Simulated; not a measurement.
**KZnF3: trial inputs**

Aim: change settings of a sound input for KZnF3 at random, sound and unsound, see how each run ends, and step back from each failure until it runs.

Program: an electronic-structure code. Level of theory: DFT PBE, scalar-relativistic, plane waves, PAW for the reference; the trials change it, as their inputs show. These are calculated values, not measurements.

5 further runs of the same task are left out: 1 that didn't finish, 4 set aside as unsound or not needed.

**1. Starting point**

Symmetry: Pm-3m, No. 221, cubic system. Conventional cell: a = 4.047 Å, b = 4.047 Å, c = 4.047 Å, α = 90.00°, β = 90.00°, γ = 90.00°. K (site symmetry m-3m) is surrounded by 12 F at 2.86 Å. Zn (site symmetry m-3m) is surrounded by 6 F at 2.02 Å. F (site symmetry 4/mmm) has 2 Zn at 2.02 Å and 4 K at 2.86 Å as nearest neighbours.

Structure file:

```cif
data_structure
_symmetry_space_group_name_H-M 'P 1'
_symmetry_Int_Tables_number 1
_cell_length_a 4.0474
_cell_length_b 4.0474
_cell_length_c 4.0474
_cell_angle_alpha 90.000
_cell_angle_beta 90.000
_cell_angle_gamma 90.000
_cell_volume 66.30
loop_
_atom_site_label
_atom_site_type_symbol
_atom_site_fract_x
_atom_site_fract_y
_atom_site_fract_z
_atom_site_occupancy
K1 K 0.00000 0.00000 0.00000 1
Zn1 Zn 0.50000 0.50000 0.50000 1
F1 F 0.00000 0.50000 0.50000 1
F2 F 0.50000 0.00000 0.50000 1
F3 F 0.50000 0.50000 0.00000 1
```

The structure comes from the Materials Project (structure only); it is used as listed.

**2. The reference input**

input.yaml

```yaml
crystal:
  lattice:
    - [4.04741679, 0.0, 0.0]
    - [0.0, 4.04741679, 0.0]
    - [0.0, 0.0, 4.04741679]
  atoms:
    - { symbol: K, position: [0.0, 0.0, 0.0] }
    - { symbol: Zn, position: [0.5, 0.5, 0.5] }
    - { symbol: F, position: [0.0, 0.5, 0.5] }
    - { symbol: F, position: [0.5, 0.0, 0.5] }
    - { symbol: F, position: [0.5, 0.5, 0.0] }
basis:
  ecutwfc: 420
kpoints:
  mp_grid: { grid: [4, 4, 4] }
hamiltonian:
  xc: pbe
scf:
  occupations: { method: gaussian, width: 0.1 }
output:
  forces: true
  stress: true
  eigenvalues: true
```

Its results, from an earlier run: -1457.2508 eV/atom at zero smearing, pressure 4.72 GPa, largest force 0.000 eV/Å, gap on the mesh 3.87 eV, in 6 SCF cycles and 2.8 s.

Settings here are deliberately varied, not converged. Energies are extrapolated to zero smearing. Many trials also carry a cap on SCF cycles, which stays when other changes are undone.

**3. Trial 1**

input.yaml

```yaml
crystal:
  lattice:
    - [4.04741679, 0.0, 0.0]
    - [0.0, 4.04741679, 0.0]
    - [0.0, 0.0, 4.04741679]
  atoms:
    - { symbol: K, position: [0.826, 0.07, 0.923] }
    - { symbol: Zn, position: [1.326, 0.57, 1.423] }
    - { symbol: F, position: [0.826, 0.57, 1.423] }
    - { symbol: F, position: [1.326, 0.07, 1.423] }
    - { symbol: F, position: [1.326, 0.57, 0.923] }
basis:
  ecutwfc: "17 Ha"
kpoints:
  mp_grid: { grid: [4, 4, 4] }
hamiltonian:
  xc: lda
scf:
  occupations: { method: fixed }
  mixing: { ndim: 2 }
  initial_density: { chi_scale: 0, normalization: atom }
  max_iter: 58
output:
  forces: true
  stress: true
  eigenvalues: true
```

The run is started by

```sh
> dft run input.yaml --threads 1 --pin off --max-ram 1331MiB --backend cpu --events-out ev --progress --plain --runs-dir out
```

Standard output, shortened:

```text
Warning: RAYON_NUM_THREADS=1 ignored (pool sized by the plan → 1); use --threads N
[...]
Pseudopotentials: kind: paw
Pseudopotential: K, paw, valence charge 9, recommended cutoff 420 eV (normal), K.paw
Pseudopotential: Zn, paw, valence charge 12, recommended cutoff 420 eV (normal), Zn.paw
Pseudopotential: F, paw, valence charge 7, recommended cutoff 420 eV (normal), F.paw
Functional definition: SPW92
[...]
Crystal: 5 atoms, lattice volume = 66.303 Å³
Basis set: ecut = 462.593566181796 eV, 1503 PW (Γ)
Bands: 26, of which v1, the nominal top of the filled ones, is band 21 counted from 1 (20 counted from 0)
Symmetry: 48 space group operations
Space group: Pm-3m (ITA 221), of the structure as read, at distance tolerance 4.0e-5 Å
[...]
SCF converged after 13 iterations
Free energy (F): -7128.402934 eV
[...]
E sigma→0 (E₀):  -7128.402934 eV
Fermi energy:    3.759278 eV
[...]
--- Forces (eV/Å), atoms counted from 1 ---
  atom   1  K     -0.00000000    -0.00000000     0.00000000
  atom   2  Zn    -0.00000000    -0.00000000    -0.00000000
  atom   3  F     -0.00000000    -0.00000000     0.00000000
  atom   4  F      0.00000000     0.00000000     0.00000000
  atom   5  F     -0.00000000     0.00000000    -0.00000000
[...]
--- Stress (GPa, compression-positive) ---
       -4.655004       0.000000       0.000000
        0.000000      -4.655004       0.000000
        0.000000      -0.000000      -4.655004
  P = ⅓ Tr σ = -4.6550 GPa (-46.550 kbar)
--- Band table (eV; the first three rows and the last of 10) ---
[... band rows left out ...]
[...]
```

Wall time 4.3 s (1 thread of an x86-64 CPU, shared host); peak memory 0.31 GiB.

The run converges in 13 SCF iterations on 10 irreducible k-points: pressure -4.66 GPa, gap between the k-points 3.64 eV.

(Part 1 of 3 ends here.)
